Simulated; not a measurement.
# C₂H₆OSSi: trial inputs and their diagnosis

3 inputs were typed for C₂H₆OSSi. Each is run as it stands; the log then has to tell whether the result can be used.

Computed with an electronic-structure code, Gaussian basis. Level: the settings change from run to run.

### 1 The geometry

An earlier PBE0-D4 in a triple-zeta def2 set relaxation fixed the geometry.

SMILES `C=C(S)O[SiH3]`, 11 atoms, charge 0, spin multiplicity 1.

Atoms are counted from 1 here; the program's logs count them from 0.

Bond lengths: C1–C2 1.328 Å, C1–H6 1.079 Å, C1–H7 1.083 Å, C2–S3 1.771 Å, C2–O4 1.350 Å, S3–H8 1.346 Å, O4–Si5 1.666 Å, Si5–H9 1.483 Å, Si5–H10 1.480 Å, Si5–H11 1.483 Å. Angles: C2–C1–H6 120.5°, C2–C1–H7 120.0°, H6–C1–H7 119.5°, C1–C2–S3 120.9°, C1–C2–O4 121.9°, S3–C2–O4 117.1°, C2–S3–H8 96.4°, C2–O4–Si5 126.1°, O4–Si5–H9 111.6°, O4–Si5–H10 103.5°, O4–Si5–H11 110.9°, H9–Si5–H10 109.6°, H9–Si5–H11 110.2°, H10–Si5–H11 110.9°.

As a file:

| atom | x (Å) | y (Å) | z (Å) |
| --- | --- | --- | --- |
| C1 | -0.8093 | 1.7902 | 0.7750 |
| C2 | -0.2899 | 0.8214 | 0.0300 |
| S3 | -0.8170 | 0.5793 | -1.6435 |
| O4 | 0.6056 | -0.0584 | 0.5256 |
| Si5 | 0.7063 | -1.6778 | 0.1458 |
| H6 | -1.4645 | 2.5274 | 0.3361 |
| H7 | -0.5705 | 1.8499 | 1.8294 |
| H8 | 0.4149 | 0.5417 | -2.1844 |
| H9 | 1.2887 | -1.8883 | -1.2022 |
| H10 | 1.6255 | -2.2163 | 1.1736 |
| H11 | -0.6244 | -2.3260 | 0.2352 |

### 2 Attempt 1

File in.yaml:

```yaml
crystal:
  periodic: [false, false, false]
  atoms:
    - {symbol: C, position_ang: [-0.809253, 1.790250, 0.775019]}
    - {symbol: C, position_ang: [-0.289880, 0.821368, 0.029964]}
    - {symbol: S, position_ang: [-0.816980, 0.579277, -1.643511]}
    - {symbol: O, position_ang: [0.605620, -0.058427, 0.525624]}
    - {symbol: Si, position_ang: [0.706346, -1.677775, 0.145825]}
    - {symbol: H, position_ang: [-1.464467, 2.527351, 0.336091]}
    - {symbol: H, position_ang: [-0.570490, 1.849869, 1.829350]}
    - {symbol: H, position_ang: [0.414860, 0.541673, -2.184421]}
    - {symbol: H, position_ang: [1.288675, -1.888336, -1.202156]}
    - {symbol: H, position_ang: [1.625518, -2.216274, 1.173559]}
    - {symbol: H, position_ang: [-0.624450, -2.325976, 0.235156]}
basis:
  gaussian: {orbitals: x2c-TZVPPall}
hamiltonian: {xc: {name: CCSD(T)}}
```

Command:

```console
$ dft run in.yaml --threads 4 --pin off --events-out ev --progress --plain --max-ram 10444MiB
```

Log:

```text
Error: YAML parse error: error: line 17 column 19: hamiltonian.xc: no functional is named "CCSD(T)"; the names, which are not case-sensitive, are SVWN5, SPW92, PBE, PBE0, PBEsol, revPBE, revPBE0, RPBE, rPW86-PBE, HSE06, wPBEh, LC-wPBE, HISS, HF, BLYP, B3LYP, B3LYP5, BHLYP, CAM-B3LYP, r2SCAN, r2SCANh, r2SCAN0, r2SCAN50, B97, wB97, wB97X, wB97X-V, B97M-V, wB97M-V, B2PLYP, B2GP-PLYP, PBE0-DH, PBE-QIDH
  --> <input>:17:19
   |
15 | basis:
16 |   gaussian: {orbitals: x2c-TZVPPall}
17 | hamiltonian: {xc: {name: CCSD(T)}}
   |                   ^ hamiltonian.xc: no functional is named "CCSD(T)"; the names, which are not case-sensitive, are SVWN5, SPW92, PBE, PBE0, PBEsol, revPBE, revPBE0, RPBE, rPW86-PBE, HSE06, wPBEh, LC-wPBE, HISS, HF, BLYP, B3LYP, B3LYP5, BHLYP, CAM-B3LYP, r2SCAN, r2SCANh, r2SCAN0, r2SCAN50, B97, wB97, wB97X, wB97X-V, B97M-V, wB97M-V, B2PLYP, B2GP-PLYP, PBE0-DH, PBE-QIDH
```

Wall time 0.05 s (4 threads of Arm Neoverse V1, shared host).

What is wrong: Refused before any calculation. The method's name isn't one that the program takes here. To mend it, set xc to hf, put the coupled-cluster method under correlation, and drop any dispersion key.

### 3 Attempt 2

File in.yaml:

```yaml
crystal:
  periodic: [false, false, false]
  atoms:
    - {symbol: C, position_ang: [-0.809253, 1.790250, 0.775019]}
    - {symbol: C, position_ang: [-0.289880, 0.821368, 0.029964]}
    - {symbol: S, position_ang: [-0.816980, 0.579277, -1.643511]}
    - {symbol: O, position_ang: [0.605620, -0.058427, 0.525624]}
    - {symbol: Si, position_ang: [0.706346, -1.677775, 0.145825]}
    - {symbol: H, position_ang: [-1.464467, 2.527351, 0.336091]}
    - {symbol: H, position_ang: [-0.570490, 1.849869, 1.829350]}
    - {symbol: H, position_ang: [0.414860, 0.541673, -2.184421]}
    - {symbol: H, position_ang: [1.288675, -1.888336, -1.202156]}
    - {symbol: H, position_ang: [1.625518, -2.216274, 1.173559]}
    - {symbol: H, position_ang: [-0.624450, -2.325976, 0.235156]}
basis:
  gaussian: {orbitals: cc-pVTZ, final_grid: {core_spheres: 1, valence_spheres: 1, degree: 3}}
hamiltonian: {xc: {name: PBE}}
```

Same command.

Log, shortened:

```text
Functional definition: PBE
  name "PBE"
  cite "Perdew, Burke & Ernzerhof, Phys. Rev. Lett. 77, 3865 (1996) doi:10.1103/PhysRevLett.77.3865"
  parent pbe
[...]
1398 factors; their error is unknown
[...]
a density is far from that of the atoms, so the factors are made again for it
2226 factors; integrals over basis functions are off by at most 1.7e-4 eV
[...]
mean field -23293.46533846 eV, -856.0190623106 hartree, gradient 3.7e-5 eV, S^2 0.000000; 0 other end points of the search recorded, 0 dependent functions left out
reference -23293.46550375 eV, -856.0190683848 hartree; 28, 28 occupied and 214, 214 virtual orbitals, 2226 factors
Total energy: -23293.46550375 eV, -856.0190683848 hartree
```

Wall time 11 s (4 threads of Arm Neoverse V1, shared host); peak memory 0.73 GiB.

**Diagnosis.** The run converged, but a converged run isn't a right one. The integration grid is far too coarse. Its energy carries the error of the grid. Cure: drop final_grid and take the default grid.

### 4 Attempt 3

File in.yaml:

```yaml
crystal:
  periodic: [false, false, false]
  atoms:
    - {symbol: C, position_ang: [-0.809253, 1.790250, 0.775019]}
    - {symbol: C, position_ang: [-0.289880, 0.821368, 0.029964]}
    - {symbol: S, position_ang: [-0.816980, 0.579277, -1.643511]}
    - {symbol: O, position_ang: [0.605620, -0.058427, 0.525624]}
    - {symbol: Si, position_ang: [0.706346, -1.677775, 0.145825]}
    - {symbol: H, position_ang: [-1.464467, 2.527351, 0.336091]}
    - {symbol: H, position_ang: [-0.570490, 1.849869, 1.829350]}
    - {symbol: H, position_ang: [0.414860, 0.541673, -2.184421]}
    - {symbol: H, position_ang: [1.288675, -1.888336, -1.202156]}
    - {symbol: H, position_ang: [1.625518, -2.216274, 1.173559]}
    - {symbol: H, position_ang: [-0.624450, -2.325976, 0.235156]}
basis:
  gaussian: {orbitals: "6-31++G**", final_grid: {core_spheres: 1, valence_spheres: 1, degree: 1}}
hamiltonian: {xc: {name: PBE}}
accuracy: high
```

The command is unchanged.

Log:

```text
Functional definition: PBE
  name "PBE"
  cite "Perdew, Burke & Ernzerhof, Phys. Rev. Lett. 77, 3865 (1996) doi:10.1103/PhysRevLett.77.3865"
  parent pbe
  parameter kappa = 0.804
  parameter beta = 0.06672455060314922
  exchange = pbe_x(kappa = kappa, mu = beta*pi^2/3)
  correlation = pbe_c(beta = beta)
2956 factors; integrals over basis functions are off by at most 3.9e-9 eV
mean field evaluation 1: about -22903.4820 eV, gradient 7.5e1 eV
mean field evaluation 2: about -22817.7538 eV, gradient 1.8e2 eV
mean field evaluation 4: about -22914.7455 eV, gradient 3.1e1 eV
mean field evaluation 8: about -22917.0508 eV, gradient 6.8e-1 eV
mean field evaluation 16: about -22972.7920 eV, gradient 1.7e1 eV
mean field evaluation 32: about -22982.1158 eV, gradient 1.3e-3 eV
mean field -22982.11581151 eV, -844.5771782352 hartree, gradient 2.8e-8 eV, S^2 0.000000; 0 other end points of the search recorded, 0 dependent functions left out
reference -22982.11581151 eV, -844.5771782354 hartree; 28, 28 occupied and 111, 111 virtual orbitals, 2956 factors
Total energy: -22982.11581151 eV, -844.5771782354 hartree
```

Wall time 3.7 s (4 threads of Arm Neoverse V1, shared host); peak memory 0.45 GiB.

Diagnosis: It ended without an error, which proves nothing about the input. The integration grid is far too coarse. Its energy carries the error of the grid. Fix: drop final_grid and take the default grid.

### 5 How the tries ended

| attempt | level | ended | cause | time |
| --- | --- | --- | --- | --- |
| 1 | CCSD(T)/x2c-TZVPPall | refused | the method's name isn't one that the program takes here | 0.05 s |
| 2 | PBE/cc-pVTZ | converged | the integration grid is far too coarse | 11 s |
| 3 | PBE/6-31++G** | converged | the integration grid is far too coarse | 3.7 s |

In words: 1 refused, 2 converged. A refusal costs next to no computing time. The dangerous case is the input that converges on a wrong geometry, charge, spin, basis or grid: often only a look at the input shows it.
